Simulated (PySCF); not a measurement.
# UM06-2X/STO-3G run of GeH2Cl (SMILES [Cl][GeH2])

Aim: the vertical ionisation energy of GeH2Cl at UM06-2X/STO-3G, from 2 runs. 

The calculation is run with PySCF 2.14.0.

4 further runs of the same task are left out: 4 set aside as unsound or not needed.

## 1. The molecule

GeH2Cl has 4 atoms, charge 0, and is taken as a doublet. SMILES: `[Cl][GeH2]`. Geometry: relaxed at PBE0-D4/def2-TZVP.

Bond lengths: Cl1–Ge2 2.156 Å, Ge2–H3 1.546 Å, Ge2–H4 1.546 Å. Angles: Cl1–Ge2–H3 106.8°, Cl1–Ge2–H4 106.8°, H3–Ge2–H4 112.3°.

## 2. A single-point energy at UM06-2X/STO-3G

Contents of geometry.xyz:

```xyz
4

Cl    -1.562900     0.305200     0.993500
Ge     0.106700    -0.451100    -0.141600
H      0.072700     0.259600    -1.514200
H      1.383400    -0.113700     0.662300
```

Contents of job.py:

```python
from pyscf import gto, dft

mol = gto.Mole()
mol.atom = 'geometry.xyz'
mol.basis = 'sto-3g'
mol.spin = 1
mol.charge = 0
mol.verbose = 3
mol.max_memory = 1860
mol.build()

ks = dft.UKS(mol, xc='m06-2x')
ks.conv_tol = 1e-10
ks.grids.level = 5
ks.kernel()
if not ks.converged:
    ks = ks.newton().run(ks.mo_coeff, ks.mo_occ)

e_tot = ks.e_tot
print('E = %.10f Eh' % e_tot)
```

The run is started by

```
$ OMP_NUM_THREADS=1 python job.py
```

Output:

```text
WARN: HOMO -0.388208712477277 >= LUMO -0.388208712477278

converged SCF energy = -2509.41724174387  <S^2> = 0.75114783  2S+1 = 2.0011475
E = -2509.4172417439 Eh
```

Run time: 8.7 s. Hardware: 1 thread of Arm Neoverse V2, shared host; peak memory 0.25 GiB.

## 3. The singlet cation

Contents of job.py:

```python
from pyscf import gto, dft

molecule = gto.M(
    atom='''
Cl    -1.562900     0.305200     0.993500
Ge     0.106700    -0.451100    -0.141600
H      0.072700     0.259600    -1.514200
H      1.383400    -0.113700     0.662300
''',
    charge=1,
    spin=0,
    max_memory=1860,
    basis='sto-3g',
    verbose=4,
)

mf = dft.RKS(molecule)
mf.xc = 'm06-2x'
mf.grids.level = 5
mf.conv_tol = 1e-10
mf.kernel()
if not mf.converged:
    mf = mf.newton().run(mf.mo_coeff, mf.mo_occ)

e_tot = mf.e_tot
print('Final energy', e_tot)
```

The run is started by

```
$ OMP_NUM_THREADS=1 python job.py
```

Output:

```text
PySCF version 2.14.0

[INPUT] num. atoms = 4
[INPUT] num. electrons = 50
[INPUT] charge = 1
[INPUT] spin (= nelec alpha-beta = 2S) = 0
[INPUT] symmetry False subgroup None
[INPUT] Mole.unit = angstrom
[INPUT] Symbol           X                Y                Z      unit          X                Y                Z       unit  Magmom
[INPUT]  1 Cl    -1.562900000000   0.305200000000   0.993500000000 AA   -2.953452960083   0.576744413217   1.877442904755 Bohr   0.0
[INPUT]  2 Ge     0.106700000000  -0.451100000000  -0.141600000000 AA    0.201633777491  -0.852455454791  -0.267585219238 Bohr   0.0
[INPUT]  3 H      0.072700000000   0.259600000000  -1.514200000000 AA    0.137383089256   0.490572901937  -2.861423297816 Bohr   0.0
[INPUT]  4 H      1.383400000000  -0.113700000000   0.662300000000 AA    2.614247120723  -0.214861860363   1.251565612299 Bohr   0.0

nuclear repulsion = 161.647276340246
number of shells = 15
number of NR pGTOs = 87
number of NR cGTOs = 29
basis = sto-3g
ecp = {}

******** <class 'pyscf.dft.rks.RKS'> ********
method = RKS
initial guess = minao
damping factor = 0
level_shift factor = 0
DIIS = <class 'pyscf.scf.diis.CDIIS'>
diis_start_cycle = 1
diis_space = 8
diis_damp = 0
SCF conv_tol = 1e-10
SCF conv_tol_grad = None
SCF max_cycles = 50
direct_scf = True
direct_scf_tol = 1e-13
XC library pyscf.dft.libxc version 7.0.0
    S. Lehtola, C. Steigemann, M. J.T. Oliveira, and M. A.L. Marques.,  SoftwareX 7, 1–5 (2018)
XC functionals = m06-2x
    Y. Zhao and D. G. Truhlar.,  Theor. Chem. Acc. 120, 215 (2008)
    Y. Zhao and D. G. Truhlar.,  Theor. Chem. Acc. 120, 215 (2008)
radial grids:
    Treutler-Ahlrichs [JCP 102, 346 (1995); DOI:10.1063/1.469408] (M4) radial grids

becke partition: Becke, JCP 88, 2547 (1988); DOI:10.1063/1.454033
pruning grids: <function nwchem_prune>
grids dens level: 5
symmetrized grids: False
atomic radii adjust function: <function treutler_atomic_radii_adjust>
small_rho_cutoff = 0
Set gradient conv threshold to 1e-05
Initial guess from minao.
tot grids = 134864
init E= -2506.56406342427
  HOMO = -0.548964702436592  LUMO = -0.388208712477279  gap/eV = 4.37439
cycle= 1 E= -2509.10752877648  delta_E= -2.54  |g|= 0.28  |ddm|= 2.23
  HOMO = -0.504448877150251  LUMO = -0.34708332912934  gap/eV = 4.28213
cycle= 2 E= -2509.12799960704  delta_E= -0.0205  |g|= 0.148  |ddm|= 0.861
  HOMO = -0.577226216957832  LUMO = -0.335856446824124  gap/eV = 6.56801
cycle= 3 E= -2509.13817122393  delta_E= -0.0102  |g|= 0.0637  |ddm|= 0.479
  HOMO = -0.563887963662153  LUMO = -0.346197282498573  gap/eV = 5.92367
cycle= 4 E= -2509.14059226889  delta_E= -0.00242  |g|= 0.00517  |ddm|= 0.155
  HOMO = -0.564260121625608  LUMO = -0.344615452895768  gap/eV = 5.97684
cycle= 5 E= -2509.14061601902  delta_E= -2.38e-05  |g|= 0.00164  |ddm|= 0.0156
  HOMO = -0.564782771713681  LUMO = -0.344915646046179  gap/eV = 5.98289
cycle= 6 E= -2509.14061892305  delta_E= -2.9e-06  |g|= 0.000425  |ddm|= 0.00575
  HOMO = -0.564742610559021  LUMO = -0.34491438230021  gap/eV = 5.98183
cycle= 7 E= -2509.14061930614  delta_E= -3.83e-07  |g|= 7.99e-05  |ddm|= 0.00254
  HOMO = -0.564764134944396  LUMO = -0.344909822696524  gap/eV = 5.98254
cycle= 8 E= -2509.14061932044  delta_E= -1.43e-08  |g|= 1.77e-05  |ddm|= 0.000516
  HOMO = -0.564762878202733  LUMO = -0.344910730778894  gap/eV = 5.98248
cycle= 9 E= -2509.14061932107  delta_E= -6.22e-10  |g|= 3.11e-06  |ddm|= 0.000114
  HOMO = -0.56476253598376  LUMO = -0.344910705588774  gap/eV = 5.98247
cycle= 10 E= -2509.14061932108  delta_E= -1.68e-11  |g|= 1.29e-06  |ddm|= 1.9e-05
  HOMO = -0.564762819607653  LUMO = -0.344910580513731  gap/eV = 5.98248
Extra cycle  E= -2509.14061932109  delta_E= -1.27e-11  |g|= 7.29e-07  |ddm|= 5.17e-06
converged SCF energy = -2509.14061932109
Final energy -2509.1406193210946
```

It took 5.1 s on 1 thread of Arm Neoverse V2, shared host; peak memory 0.24 GiB.

## 4. Outcome

At UM06-2X/STO-3G:

| quantity | value |
| --- | --- |
| doublet GeH2Cl: total energy | -2509.41724 Eh |
| doublet GeH2Cl: dipole moment | 2.77 D |
| doublet GeH2Cl: HOMO energy (highest over α and β) | -5.52 eV |
| doublet GeH2Cl: LUMO energy (lowest over α and β) | 0.64 eV |
| doublet GeH2Cl: ⟨S²⟩ | 0.751 |
| singlet cation: total energy | -2509.14062 Eh |
| singlet cation: HOMO energy | -15.37 eV |
| singlet cation: LUMO energy | -9.39 eV |
| singlet cation: HOMO–LUMO gap | 5.98 eV |
| vertical ionisation energy (to the singlet cation) | 7.527 eV |

**Reading.** The vertical ionisation energy comes to 7.53 eV (726 kJ/mol). Only the singlet of the ionised species was computed; a triplet could lie lower. In a minimal basis such a difference can be off by several eV, whatever the method.
